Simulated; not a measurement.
# H₂Se (singlet): one geometry, many settings at angle H2–Se1–H3 = 154.6°

What do other methods and options give for H₂Se (singlet) at this geometry, and how long do they take?

Method: the settings change from run to run; program: unnamed code, Gaussian basis.

14 further runs of the same task are left out: 10 that didn't finish, 4 set aside as unsound or not needed.

## (1) The geometry

The geometry derives from a PBE0/def2-TZVP stationary point (not a proven minimum). One angle is set to the value named; bond lengths are kept. No spin-orbit coupling is included. The filled d shell of Se may be among the frozen orbitals whatever the setting's name suggests; the logs give the count.

3 atoms, charge 0, spin multiplicity 1.

Atoms are counted from 1 here; the program's logs count them from 0.

Bond lengths: Se1–H2 1.467 Å, Se1–H3 1.467 Å. Angles: H2–Se1–H3 154.6°.

## (2) MP2 on UHF/6-31G

The input, in.yaml:

```yaml
crystal:
  periodic: [false, false, false]
  atoms:
    - {symbol: Se, position_ang: [0.000000, -0.008028, 0.000000]}
    - {symbol: H, position_ang: [0.000000, 0.314451, -1.430933]}
    - {symbol: H, position_ang: [0.000000, 0.314443, 1.430935]}
basis:
  gaussian: {orbitals: 6-31G}
magnetization: {spin_polarized: true, initial_magnetization: 0}
correlation: {method: mp2, electrons: outside_noble_gas}
output: {forces: true}
```

The run is started by

```sh
$ dft run in.yaml --threads 1 --pin off --events-out ev --progress --plain --max-ram 2393MiB
```

Output:

```text
Functional definition: HF
  name "HF"
  cite "Fock, Z. Phys. 61, 126 (1930) doi:10.1007/BF01340294"
  parent pbe
  exchange = exact_x
  correlation = 0
314 factors; integrals over basis functions are off by at most 6.0e-4 eV
mean field evaluation 1: about -65321.4001 eV, gradient 7.4e0 eV
mean field evaluation 2: about -65321.4165 eV, gradient 7.4e0 eV
mean field evaluation 4: about -65321.8665 eV, gradient 1.0e0 eV
mean field evaluation 8: about -65321.8800 eV, gradient 1.7e-2 eV
mean field evaluation 16: about -65321.8317 eV, gradient 6.4e-1 eV
mean field evaluation 32: about -65321.8535 eV, gradient 6.9e-1 eV
mean field -65321.88001616 eV, -2400.5348138334 hartree, gradient 1.4e-6 eV, S^2 0.000000; 4 other end points of the search recorded, 0 dependent functions left out
14 core orbitals not correlated: weight in the atoms' cores, before any rotation towards them, 0.999 or more for the frozen orbitals, at most 0.000 for the correlated occupied ones
reference -65321.88001616 eV, -2400.5348138334 hartree; 4, 4 occupied and 15, 15 virtual orbitals, 314 factors
second order -1.60485203 eV of doubles, -0.00000000 eV of singles
the calculation of the forces begins
Total energy: -65323.48486819 eV, -2400.5937910577 hartree
Atom 0 at     0.000000    -0.008028     0.000000 Å, force    -0.000000    -5.130064    -0.000014 eV/Å
Atom 1 at     0.000000     0.314451    -1.430933 Å, force     0.000000     2.565031     0.189302 eV/Å
Atom 2 at     0.000000     0.314443     1.430935 Å, force     0.000000     2.565032    -0.189287 eV/Å
Dipole moment:     0.000000     0.404162     0.000001 e Å
```

Wall time 0.57 s (1 thread of AMD EPYC 7B13, shared host).

From the report: ⟨S²⟩ of the determinant 0.000 (pure singlet: 0.00).

## (3) BCCD(T)/cc-pVDZ

in.yaml, as its differences from that of step 2:

```diff
@@ -7,5 +7,6 @@
 basis:
-  gaussian: {orbitals: 6-31G}
+  gaussian: {orbitals: cc-pVDZ}
 magnetization: {spin_polarized: true, initial_magnetization: 0}
-correlation: {method: mp2, electrons: outside_noble_gas}
-output: {forces: true}
+hamiltonian: {xc: {name: r2SCAN}, pseudopotentials: {relativity: scalar}}
+correlation: {method: bccd_t, electrons: all}
+accuracy: high
```

Launched as before.

Output, cut to the lines that bear on the results:

```text
Functional definition: r2SCAN
  name "r2SCAN"
  cite "Furness, Kaplan, Ning, Perdew & Sun, J. Phys. Chem. Lett. 11, 8208 (2020) doi:10.1021/acs.jpclett.0c02405"
  cite "Furness, Kaplan, Ning, Perdew & Sun, J. Phys. Chem. Lett. 11, 9248 (2020) doi:10.1021/acs.jpclett.0c03077"
  parent r2scan
[...]
697 factors; integrals over basis functions are off by at most 4.7e-9 eV
[...]
mean field -65974.76721012 eV, -2424.5279756685 hartree, gradient 3.9e-9 eV, S^2 0.000000; 4 other end points of the search recorded, 0 dependent functions left out
reference -65927.19999283 eV, -2422.7799126752 hartree; 18, 18 occupied and 19, 19 virtual orbitals, 697 factors
second order -4.51647319 eV of doubles, -0.22645820 eV of singles
cycle   1  -4.95448056 eV  change   -2.2e-1 eV  update   4.9e-2
[...]
cycle  22  -5.13114963 eV  change   -1.9e-9 eV  update   1.0e-9
perturbative correction -0.12755426 eV, -0.0046875327 hartree
Total energy: -65932.45869672 eV, -2422.9731664787 hartree
Relativity: scalar
```

Wall time 8 s (1 thread of AMD EPYC 7B13, shared host).

From the report: ⟨S²⟩ of the determinant 0.000 (pure singlet: 0.00); correlation -5.2587 eV; largest double amplitude 0.08.

## (4) MRCISD+Q(6,3)/cc-pVDZ

The input, in.yaml:

```yaml
crystal:
  periodic: [false, false, false]
  atoms:
    - {symbol: Se, position_ang: [0.000000, -0.008028, 0.000000]}
    - {symbol: H, position_ang: [0.000000, 0.314451, -1.430933]}
    - {symbol: H, position_ang: [0.000000, 0.314443, 1.430935]}
basis:
  gaussian: {orbitals: cc-pVDZ}
correlation: {method: fic_mrcisd_q, electrons: outside_noble_gas, active_space: {window: {electrons: 6, orbitals: 3}}}
```

Same command.

Output, cut to the lines that bear on the results:

```text
Functional definition: HF
  name "HF"
  cite "Fock, Z. Phys. 61, 126 (1930) doi:10.1007/BF01340294"
  parent pbe
[...]
414 factors; integrals over basis functions are off by at most 8.3e-4 eV
[...]
mean field -65331.20585047 eV, -2400.8775319231 hartree, gradient 5.0e-6 eV, S^2 0.000000; 0 other end points of the search recorded, 0 dependent functions left out
reference -65331.20585047 eV, -2400.8775319231 hartree; 18, 18 occupied and 19, 19 virtual orbitals, 414 factors
state -65331.20585047 eV, -2400.8775319231 hartree
contracted CI cycle   1: correlation 0.00000000 eV, 0.0000000000 hartree, residual 1.52e1 eV
contracted CI cycle   2: correlation -3.90657704 eV, -0.1435640583 hartree, residual 2.27e0 eV
contracted CI cycle   3: correlation -4.02611803 eV, -0.1479571087 hartree, residual 6.78e-1 eV
contracted CI cycle   4: correlation -4.03721361 eV, -0.1483648637 hartree, residual 2.36e-1 eV
contracted CI cycle   5: correlation -4.03860363 eV, -0.1484159459 hartree, residual 8.82e-2 eV
contracted CI cycle   6: correlation -4.03876731 eV, -0.1484219612 hartree, residual 2.99e-2 eV
contracted CI cycle   7: correlation -4.03878581 eV, -0.1484226410 hartree, residual 1.06e-2 eV
contracted CI cycle   8: correlation -4.03878817 eV, -0.1484227276 hartree, residual 3.53e-3 eV
contracted CI cycle   9: correlation -4.03878841 eV, -0.1484227366 hartree, residual 1.12e-3 eV
state -65331.20585047 eV, -2400.8775319231 hartree; corrected -65335.58343759 eV, -2401.0384052823 hartree
WARN: 3 active orbitals are nearly empty or full. The corrections depend on them more than the energy does, and are more stable in an active space without them
Total energy: -65335.58343759 eV, -2401.0384052823 hartree
```

Run time: 0.72 s. Hardware: 1 thread of AMD EPYC 7B13, shared host.

From the report: 1 determinant; active occupations 2.00, 2.00, 2.00. The report marks this result as in doubt.

## (5) CCSD/cc-pVDZ

in.yaml, as its differences from that of step 4:

```diff
@@ -8,2 +8,4 @@
   gaussian: {orbitals: cc-pVDZ}
-correlation: {method: fic_mrcisd_q, electrons: outside_noble_gas, active_space: {window: {electrons: 6, orbitals: 3}}}
+magnetization: {spin_polarized: false}
+hamiltonian: {xc: {name: r2SCAN}}
+correlation: {method: ccsd, electrons: outside_noble_gas}
```

The command is unchanged.

Output, cut to the lines that bear on the results:

```text
Functional definition: r2SCAN
  name "r2SCAN"
  cite "Furness, Kaplan, Ning, Perdew & Sun, J. Phys. Chem. Lett. 11, 8208 (2020) doi:10.1021/acs.jpclett.0c02405"
  cite "Furness, Kaplan, Ning, Perdew & Sun, J. Phys. Chem. Lett. 11, 9248 (2020) doi:10.1021/acs.jpclett.0c03077"
  parent r2scan
[...]
414 factors; integrals over basis functions are off by at most 8.3e-4 eV
[...]
mean field -65378.56938679 eV, -2402.6181097784 hartree, gradient 8.5e-7 eV, S^2 0.000000; 0 other end points of the search recorded, 0 dependent functions left out
14 core orbitals not correlated: weight in the atoms' cores, before any rotation towards them, 1.000 or more for the frozen orbitals, at most 0.000 for the correlated occupied ones
reference -65330.94438085 eV, -2400.8679230917 hartree; 4, 4 occupied and 19, 19 virtual orbitals, 414 factors
second order -3.72132992 eV of doubles, -0.09605137 eV of singles
cycle   1  -4.18878966 eV  change   -3.8e-1 eV  update   4.7e-2
[...]
cycle  10  -4.34961913 eV  change   -1.2e-6 eV  update   3.3e-6
Total energy: -65335.29399998 eV, -2401.0277686463 hartree
```

Wall time 1.2 s (1 thread of AMD EPYC 7B13, shared host).

From the report: correlation -4.3496 eV; T1 0.013; largest double amplitude 0.08. The orbitals are Kohn-Sham ones, so correlation energy and T1 don't compare with those on Hartree-Fock orbitals.

## (6) BCCD on RHF/aug-cc-pVDZ

The input, in.yaml:

```yaml
crystal:
  periodic: [false, false, false]
  atoms:
    - {symbol: Se, position_ang: [0.000000, -0.008028, 0.000000]}
    - {symbol: H, position_ang: [0.000000, 0.314451, -1.430933]}
    - {symbol: H, position_ang: [0.000000, 0.314443, 1.430935]}
basis:
  gaussian: {orbitals: aug-cc-pVDZ, fitting: {mean_field: def2-universal-jkfit}, point_charges: [{charge: 1.00, position_ang: [3.561, 0.935, 0.472]}]}
magnetization: {spin_polarized: false}
correlation: {method: bccd, electrons: outside_noble_gas}
scf: {lower_state_search: full}
output: {forces: true}
```

Launched as before.

Output, cut to the lines that bear on the results:

```text
Functional definition: HF
  name "HF"
  cite "Fock, Z. Phys. 61, 126 (1930) doi:10.1007/BF01340294"
  parent pbe
[...]
302 factors; integrals over basis functions are off by at most 3.5e-1 eV
[...]
mean field -65331.76233011 eV, -2400.8979821724 hartree, gradient 6.8e-7 eV, S^2 0.000000; 0 other end points of the search recorded, 0 dependent functions left out
14 core orbitals not correlated: weight in the atoms' cores, before any rotation towards them, 1.000 or more for the frozen orbitals, at most 0.000 for the correlated occupied ones
reference -65331.76233011 eV, -2400.8979821724 hartree; 4, 4 occupied and 36, 36 virtual orbitals, 302 factors
second order -3.89131987 eV of doubles, -0.00000000 eV of singles
cycle   1  -4.33006987 eV  change   -4.4e-1 eV  update   5.4e-2
[...]
cycle  11  -4.49635606 eV  change    5.4e-7 eV  update   1.5e-6
[...]
Total energy: -65336.25868617 eV, -2401.0632202100 hartree
Atom 0 at     0.000000    -0.008028     0.000000 Å, force     1.127625    -4.380775     0.102636 eV/Å
Atom 1 at     0.000000     0.314451    -1.430933 Å, force    -0.325787     2.277649     0.263342 eV/Å
Atom 2 at     0.000000     0.314443     1.430935 Å, force    -0.423120     2.271238    -0.276668 eV/Å
Dipole moment:    -0.371219     0.105287    -0.048542 e Å
```

Wall time 0.81 s (1 thread of AMD EPYC 7B13, shared host).

From the report: correlation -4.4964 eV; largest double amplitude 0.06.

## (7) CASSCF(4,6)/cc-pVDZ

The input, in.yaml:

```yaml
crystal:
  periodic: [false, false, false]
  atoms:
    - {symbol: Se, position_ang: [0.000000, -0.008028, 0.000000]}
    - {symbol: H, position_ang: [0.000000, 0.314451, -1.430933]}
    - {symbol: H, position_ang: [0.000000, 0.314443, 1.430935]}
basis:
  gaussian: {orbitals: cc-pVDZ}
correlation: {active_space: {window: {electrons: 4, orbitals: 6}}}
```

The command is unchanged.

Output, cut to the lines that bear on the results:

```text
Functional definition: HF
  name "HF"
  cite "Fock, Z. Phys. 61, 126 (1930) doi:10.1007/BF01340294"
  parent pbe
[...]
414 factors; integrals over basis functions are off by at most 8.3e-4 eV
[...]
mean field -65331.20585047 eV, -2400.8775319231 hartree, gradient 5.0e-6 eV, S^2 0.000000; 0 other end points of the search recorded, 0 dependent functions left out
reference -65331.20585047 eV, -2400.8775319231 hartree; 18, 18 occupied and 19, 19 virtual orbitals, 414 factors
state -65332.42795809 eV, -2400.9224435496 hartree
[...]
Total energy: -65332.42795809 eV, -2400.9224435496 hartree
```

Wall time 2.6 s (1 thread of AMD EPYC 7B13, shared host).

From the report: 225 determinants; active occupations 1.97, 1.95, 0.05, 0.01, 0.01, 0.01.

## (8) CCSDT/cc-pVDZ

in.yaml, as its differences from that of step 7:

```diff
@@ -8,2 +8,5 @@
   gaussian: {orbitals: cc-pVDZ}
-correlation: {active_space: {window: {electrons: 4, orbitals: 6}}}
+magnetization: {spin_polarized: false}
+hamiltonian: {xc: {name: B3LYP}}
+correlation: {method: ccsdt, electrons: all}
+scf: {lower_state_search: light}
```

Same command.

Output, cut to the lines that bear on the results:

```text
Functional definition: B3LYP
  name "B3LYP"
  cite "Stephens, Devlin, Chabalowski & Frisch, J. Phys. Chem. 98, 11623 (1994) doi:10.1021/j100096a001"
  cite "Becke, Phys. Rev. A 38, 3098 (1988) doi:10.1103/PhysRevA.38.3098"
  cite "Lee, Yang & Parr, Phys. Rev. B 37, 785 (1988) doi:10.1103/PhysRevB.37.785"
  cite "Vosko, Wilk & Nusair, Can. J. Phys. 58, 1200 (1980) doi:10.1139/p80-159"
[...]
696 factors; integrals over basis functions are off by at most 1.8e-7 eV
[...]
mean field -65379.99990942 eV, -2402.6706805157 hartree, gradient 1.9e-7 eV, S^2 0.000000; 0 other end points of the search recorded, 0 dependent functions left out
reference -65330.96623389 eV, -2400.8687261761 hartree; 18, 18 occupied and 19, 19 virtual orbitals, 696 factors
second order -4.53300948 eV of doubles, -0.21236440 eV of singles
cycle   1  -4.95228458 eV  change   -2.1e-1 eV  update   5.7e-2
[...]
cycle  12  -5.27393286 eV  change   -1.7e-6 eV  update   3.6e-6
Total energy: -65336.24016675 eV, -2401.0625396338 hartree
```

Wall time 17 s (1 thread of AMD EPYC 7B13, shared host); peak memory 0.44 GiB.

From the report: correlation -5.2739 eV; T1 0.006; largest double amplitude 0.08. The orbitals are Kohn-Sham ones, so correlation energy and T1 don't compare with those on Hartree-Fock orbitals.

## (9) HF/6-31G*

The input, in.yaml:

```yaml
crystal:
  periodic: [false, false, false]
  atoms:
    - {symbol: Se, position_ang: [0.000000, -0.008028, 0.000000]}
    - {symbol: H, position_ang: [0.000000, 0.314451, -1.430933]}
    - {symbol: H, position_ang: [0.000000, 0.314443, 1.430935]}
basis:
  gaussian: {orbitals: "6-31G*"}
magnetization: {spin_polarized: true, initial_magnetization: 0}
hamiltonian: {xc: hf}
output: {forces: true, orbitals: {seedname: orbitals}}
```

Same command.

Output, cut to the lines that bear on the results:

```text
Functional definition: HF
  name "HF"
  cite "Fock, Z. Phys. 61, 126 (1930) doi:10.1007/BF01340294"
  parent pbe
[...]
394 factors; integrals over basis functions are off by at most 6.6e-4 eV
[...]
mean field -65323.57649997 eV, -2400.5971584633 hartree, gradient 1.5e-5 eV, S^2 0.000000; 0 other end points of the search recorded, 0 dependent functions left out
[...]
reference -65323.57649997 eV, -2400.5971584633 hartree; 18, 18 occupied and 21, 21 virtual orbitals, 394 factors
Total energy: -65323.57649997 eV, -2400.5971584633 hartree
Atom 0 at     0.000000    -0.008028     0.000000 Å, force    -0.000000    -5.383064    -0.000015 eV/Å
Atom 1 at     0.000000     0.314451    -1.430933 Å, force     0.000000     2.691530     0.721726 eV/Å
Atom 2 at     0.000000     0.314443     1.430935 Å, force     0.000000     2.691534    -0.721711 eV/Å
Dipole moment:    -0.000000     0.305984     0.000001 e Å
```

Run time: 0.63 s. Hardware: 1 thread of AMD EPYC 7B13, shared host.

From the report: ⟨S²⟩ of the determinant 0.000 (pure singlet: 0.00).

## (10) CCSDT(Q) on UHF/cc-pVDZ

in.yaml, as its differences from that of step 9:

```diff
@@ -7,5 +7,4 @@
 basis:
-  gaussian: {orbitals: "6-31G*"}
+  gaussian: {orbitals: cc-pVDZ}
 magnetization: {spin_polarized: true, initial_magnetization: 0}
-hamiltonian: {xc: hf}
-output: {forces: true, orbitals: {seedname: orbitals}}
+correlation: {method: ccsdt_q, electrons: outside_noble_gas, diis_vectors: 12}
```

Launched as before.

Output, cut to the lines that bear on the results:

```text
Functional definition: HF
  name "HF"
  cite "Fock, Z. Phys. 61, 126 (1930) doi:10.1007/BF01340294"
  parent pbe
[...]
696 factors; integrals over basis functions are off by at most 1.8e-7 eV
[...]
mean field -65331.20588476 eV, -2400.8775331831 hartree, gradient 5.0e-6 eV, S^2 0.000000; 6 other end points of the search recorded, 0 dependent functions left out
determinant -65331.20588476 eV, -2400.8775331831 hartree, with singles and doubles -65335.45292897 eV, -2401.0336091791 hartree
determinant -65329.37585401 eV, -2400.8102807933 hartree, with singles and doubles -65333.16186851 eV, -2400.9494142600 hartree
determinant -65328.66929609 eV, -2400.7843152688 hartree, with singles and doubles -65332.52737068 eV, -2400.9260968949 hartree
14 core orbitals not correlated: weight in the atoms' cores, before any rotation towards them, 1.000 or more for the frozen orbitals, at most 0.000 for the correlated occupied ones
reference -65331.20588476 eV, -2400.8775331831 hartree; 4, 4 occupied and 19, 19 virtual orbitals, 696 factors
second order -3.63318484 eV of doubles, -0.00000000 eV of singles
cycle   1  -4.07076027 eV  change   -4.4e-1 eV  update   5.7e-2
[...]
cycle  14  -4.35384725 eV  change   -4.6e-7 eV  update   3.2e-7
perturbative correction -0.00815912 eV, -0.0002998421 hartree
Total energy: -65335.56789113 eV, -2401.0378339605 hartree
```

Run time: 4.8 s. Hardware: 1 thread of AMD EPYC 7B13, shared host.

From the report: ⟨S²⟩ of the determinant 0.000 (pure singlet: 0.00); correlation -4.3620 eV; T1 0.008; largest double amplitude 0.08.

## (11) The runs in one table

Where basis and cores are those of an earlier FCI/cc-pVDZ run (-65335.5690 eV), and the state is the same kind, the miss against it is given. † marks a result that the program doubts.

| level | correlated | functions | energy (eV) | from FCI (meV) | time |
| --- | --- | --- | --- | --- | --- |
| MP2 on UHF/6-31G | outside noble gas | 33 | -65323.4849 |  | 0.57 s |
| BCCD(T)/cc-pVDZ (on r2SCAN orbitals, relativity set) | all | 37 | -65932.4587 |  | 8 s |
| MRCISD+Q(6,3)/cc-pVDZ † | outside noble gas | 37 | -65335.5834 | -14.5 | 0.72 s |
| CCSD/cc-pVDZ (on r2SCAN orbitals) | outside noble gas | 37 | -65335.2940 | 275.0 | 1.2 s |
| BCCD on RHF/aug-cc-pVDZ (beside a point charge) | outside noble gas | 54 | -65336.2587 |  | 0.81 s |
| CASSCF(4,6)/cc-pVDZ |  | 37 | -65332.4280 | 3141.0 | 2.6 s |
| CCSDT/cc-pVDZ (on B3LYP orbitals) | all | 37 | -65336.2402 |  | 17 s |
| HF/6-31G* |  | 39 | -65323.5765 |  | 0.63 s |
| CCSDT(Q) on UHF/cc-pVDZ | outside noble gas | 37 | -65335.5679 | 1.1 | 4.8 s |

## (12) What came out

| quantity | value |
| --- | --- |
| runs | 9 |
| quickest | MP2 on UHF/6-31G, 0.57 s |
| slowest | CCSDT/cc-pVDZ (on B3LYP orbitals), 17 s |

**Reading.** Total energies in different bases, with other cores or another treatment of relativity can't be set against each other. CCSDT/cc-pVDZ (on B3LYP orbitals) took 30 times as long as MP2 on UHF/6-31G; the jobs differ in more than the method. Among the correlated runs with a miss given, it spans -14 to +275 meV. Hartree-Fock, CASSCF and CASCI lack dynamic correlation by design. Cores frozen from Kohn-Sham orbitals shift the total energy.
